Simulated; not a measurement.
# AlSiMo6: exchanged sites, part 4 of 4

This session takes AlSiMo6 and sets out to exchange atoms between two sublattices and find what the disorder costs.

DFT r2SCAN, scalar-relativistic, plane waves, PAW. Earlier steps stand in the parts before.

## 9. Single point of the final cell

The input, input.yaml:

```yaml
crystal:
  lattice:
    - [-4.943647, 4.928049, -0.001166]
    - [-0.019731, 4.909485, -4.980592]
    - [-4.959109, -0.014297, -5.014619]
  atoms:
    - { symbol: Mo, position: [0.7532331032, 0.7590561716, 0.7389969213] }
    - { symbol: Mo, position: [0.2492514034, 0.2465136499, 0.2538110167] }
    - { symbol: Si, position: [0.4970123453, 0.498674784, 0.5020168678] }
    - { symbol: Si, position: [0.0074864862, 0.00106728, 0.9841993767] }
    - { symbol: Al, position: [0.621639776, 0.8769254774, 0.3748200343] }
    - { symbol: Mo, position: [0.1199587317, 0.3731590213, 0.8785438328] }
    - { symbol: Mo, position: [0.3722969805, 0.8704427463, 0.1319034075] }
    - { symbol: Mo, position: [0.8656153887, 0.3788371578, 0.6258565593] }
    - { symbol: Al, position: [0.8719981721, 0.135734767, 0.3754095825] }
    - { symbol: Mo, position: [0.37478029, 0.6259428425, 0.8753377764] }
    - { symbol: Mo, position: [0.3761374754, 0.1322083834, 0.6283865745] }
    - { symbol: Mo, position: [0.8690486908, 0.619151999, 0.1328711581] }
    - { symbol: Mo, position: [0.627027976, 0.1241112856, 0.8809472385] }
    - { symbol: Mo, position: [0.1248839096, 0.6300915928, 0.3679455448] }
    - { symbol: Mo, position: [0.1282258613, 0.8703954307, 0.6266809165] }
    - { symbol: Mo, position: [0.6220669472, 0.3800930188, 0.1218753342] }
basis:
  ecutwfc: 500
kpoints:
  mp_grid: { grid: [6, 6, 6] }
hamiltonian:
  xc: r2scan
scf:
  occupations: { method: gaussian, width: 0.1 }
  n_extra_bands: 8
output:
  forces: true
  stress: true
  eigenvalues: true
  populations: true
  dos:
    method: { smearing: { sigma: 0.1, scheme: gaussian } }
    projected: true
    de: 0.02
  write_density: true
  write_potential: true
  elf: true
  volumetric_format: npy
```

On the command line:

```sh
dft run input.yaml --threads 4 --pin off --max-ram 9216MiB --backend cpu --events-out ev --progress --plain --runs-dir out
```

Log, cut to the lines that bear on the results:

```text
Warning: RAYON_NUM_THREADS=4 ignored (pool sized by the plan → 4); use --threads N
scf.n_extra_bands = 8 over 91 filled bands (N_el = 182.0): the run solves 99 bands
[...]
Pseudopotentials: kind: paw
Pseudopotential: Mo, paw, valence charge 14, recommended cutoff 500 eV (meta_gga), Mo.paw
Pseudopotential: Si, paw, valence charge 4, recommended cutoff 500 eV (meta_gga), Si.paw
Pseudopotential: Al, paw, valence charge 3, recommended cutoff 500 eV (meta_gga), Al.paw
[...]
--- Löwdin populations: 16 sites ---
  site symbol       q [e]
     0     Mo     13.9076
     1     Mo     13.8854
     2     Si      4.0436
     3     Si      4.0623
     4     Al      3.1295
     5     Mo     13.8504
     6     Mo     13.8501
     7     Mo     13.8582
     8     Al      3.1325
     9     Mo     13.8571
    10     Mo     13.8877
    11     Mo     13.9386
    12     Mo     13.8511
    13     Mo     13.8642
    14     Mo     13.8678
    15     Mo     13.9007
  spilling = 0.006117 (of n_electrons = 182.000000)
```

Run time: 3.2 min. Hardware: 4 threads of Intel Xeon Platinum 8259CL at 2.50GHz (Skylake/Cascade Lake), shared host; peak memory 3.1 GiB.

Site by site:

| atom | Löwdin electrons |
| --- | --- |
| Mo1 | 13.91 |
| Mo2 | 13.89 |
| Si3 | 4.04 |
| Si4 | 4.06 |
| Al5 | 3.13 |
| Mo6 | 13.85 |
| Mo7 | 13.85 |
| Mo8 | 13.86 |
| Al9 | 3.13 |
| Mo10 | 13.86 |
| Mo11 | 13.89 |
| Mo12 | 13.94 |
| Mo13 | 13.85 |
| Mo14 | 13.86 |
| Mo15 | 13.87 |
| Mo16 | 13.90 |

The Löwdin counts miss 1.11 of the 182 electrons, which the atomic orbitals do not span, so they are no charges.

From dos.tsv and pdos.tsv, broadened by 0.1 eV: states an atom by window (eV from the Fermi level), up to where the solved bands end:

| from | to | total | Mo 4d | Mo 5s | Si 3p | Al 3p | Al 3s |
| --- | --- | --- | --- | --- | --- | --- | --- |
| -8 | -7 | 0.094 | 0.026 | 0.019 | 0.014 | 0.004 | 0.022 |
| -7 | -6 | 0.163 | 0.059 | 0.026 | 0.024 | 0.007 | 0.034 |
| -6 | -5 | 0.358 | 0.157 | 0.072 | 0.074 | 0.032 | 0.005 |
| -5 | -4 | 0.768 | 0.544 | 0.075 | 0.077 | 0.045 | 0.005 |
| -4 | -3 | 1.050 | 0.859 | 0.049 | 0.066 | 0.046 | 0.005 |
| -3 | -2 | 0.998 | 0.839 | 0.040 | 0.044 | 0.039 | 0.007 |
| -2 | -1 | 0.944 | 0.798 | 0.040 | 0.024 | 0.038 | 0.006 |
| -1 | 0 | 0.711 | 0.588 | 0.034 | 0.019 | 0.027 | 0.007 |

The projections are the largest ones alone and need not add up to the total; deeper states lie under the table's range.

Density in a lattice plane of the grid's cell (edges 6.98 and 7.05 Å, at 0.124 of the third edge), which holds Al and Mo.

Ten even steps from '0' (0.06 e/Å³) to '9' (6.40 e/Å³):
```
000000000000268741000000
000000000000269994100000
000000000000037997200000
000000000000003676310000
000000133200000122100000
000000268741000000000000
000000269995100000000000
000000037997300000000000
000000003676300000000000
000000000122100000000000
000000000000000000000000
000001100000000000000000
000001221000000000000000
000001332100000000000000
000000232100000000000000
000000011100000000000000
000000000000000000000000
000000000000000000000000
000000000000000000000000
000000000000133200000000
```
Columns run along the first of these edges and rows up along the second, over one cell in 24 and 20 even steps from the bottom left corner. Atoms in the plane (fractional): Al at (0.87, 0.38), Mo at (0.38, 0.63), Mo at (0.63, 0.88).

ELF in the same plane.

Values, 12 rows by 12 columns:
```
0.54 0.68 0.45 0.37 0.43 0.28 0.50 0.59 0.71 0.26 0.56 0.65
0.63 0.67 0.47 0.28 0.29 0.40 0.22 0.72 0.63 0.56 0.31 0.59
0.43 0.51 0.23 0.39 0.60 0.28 0.30 0.22 0.48 0.39 0.29 0.40
0.32 0.39 0.23 0.51 0.60 0.71 0.28 0.38 0.25 0.19 0.36 0.38
0.35 0.40 0.46 0.22 0.70 0.64 0.57 0.21 0.48 0.47 0.52 0.44
0.50 0.42 0.39 0.41 0.26 0.49 0.37 0.18 0.49 0.39 0.28 0.57
0.65 0.45 0.26 0.24 0.29 0.39 0.29 0.34 0.55 0.36 0.04 0.03
0.37 0.48 0.30 0.58 0.44 0.27 0.58 0.50 0.45 0.58 0.06 0.03
0.37 0.54 0.24 0.42 0.56 0.20 0.41 0.48 0.26 0.37 0.53 0.28
0.41 0.44 0.46 0.29 0.30 0.25 0.39 0.50 0.30 0.27 0.46 0.51
0.54 0.33 0.38 0.41 0.42 0.41 0.29 0.26 0.34 0.43 0.61 0.67
0.66 0.50 0.30 0.33 0.37 0.28 0.42 0.60 0.26 0.34 0.69 0.64
```
Columns run along the first of these edges and rows up along the second, over one cell in 12 and 12 even steps from the bottom left corner. Atoms in the plane (fractional): Al at (0.87, 0.38), Mo at (0.38, 0.63), Mo at (0.63, 0.88).

Both are smooth fields of the valence electrons: close to the nuclei they are not physical.

The highest ELF values outside the cores: 0.72 on the Si–Mo line, 1.0 Å from Si; 0.71 beside Si, off the lines to its neighbours, 1.0 Å from Si; 0.69 in the shell around Si, 1.0 Å from Si.

In this step's main run the largest force is 0.36 eV/Å and the pressure 0.1 GPa.

Local order, counting as bonded all pairs within 1.2 times the summed covalent radii:

| atom → neighbour | mean count | mean length (Å) | spread (Å) |
| --- | --- | --- | --- |
| Mo → Mo | 10.17 | 2.88 | 0.20 |
| Mo → Si | 1.67 | 2.75 | 0.04 |
| Mo → Al | 1.83 | 2.87 | 0.21 |
| Si → Mo | 10.00 | 2.75 | 0.04 |
| Si → Al | 1.00 | 2.75 | 0.02 |
| Al → Mo | 11.00 | 2.87 | 0.21 |
| Al → Si | 1.00 | 2.75 | 0.02 |

Coordination numbers: Mo 12-fold × 2, 14-fold × 10; Si 10-fold × 1, 12-fold × 1; Al 12-fold × 2.

```
energy over the crystal (meV/atom)  : 249.5
energy an exchange (eV)             : 2.00
volume over the crystal's (ratio)   : 1.024
gap on the mesh (eV)                : 0.00
mean shift from the ideal sites (Å) : 0.05
```

## 10. Outcome

What follows sums up all 4 parts.

| quantity | value |
| --- | --- |
| 2 Al and 2 Mo atoms exchanged at random in the cell repeated 2 times (not at rest: largest force 0.42 eV/Å) (run before this session) | energy over the crystal 250.3 meV/atom; energy an exchange 2.00 eV; volume over the crystal's 1.024; gap on the mesh 0.00 eV; mean shift from the ideal sites 0.04 Å |
| 1 Al and 1 Mo atoms exchanged at random in the cell repeated 2 times (not at rest: largest force 0.31 eV/Å) | energy over the crystal 153.5 meV/atom; energy an exchange 2.46 eV; volume over the crystal's 1.012; gap on the mesh 0.00 eV; mean shift from the ideal sites 0.02 Å |
| 2 Al and 2 Mo atoms exchanged at random in the cell repeated 2 times (not at rest: largest force 0.36 eV/Å) | energy over the crystal 249.5 meV/atom; energy an exchange 2.00 eV; volume over the crystal's 1.024; gap on the mesh 0.00 eV; mean shift from the ideal sites 0.05 Å |

What this shows: An exchange costs 2.46 eV with 1 pair and 2.00 eV each with 2, so the sites keep their order well. One draw a cell, in a box small enough for each atom to feel its images: these are samples, not averages. The crystal stands on its own mesh, so a few meV/atom of the differences may come from the meshes.
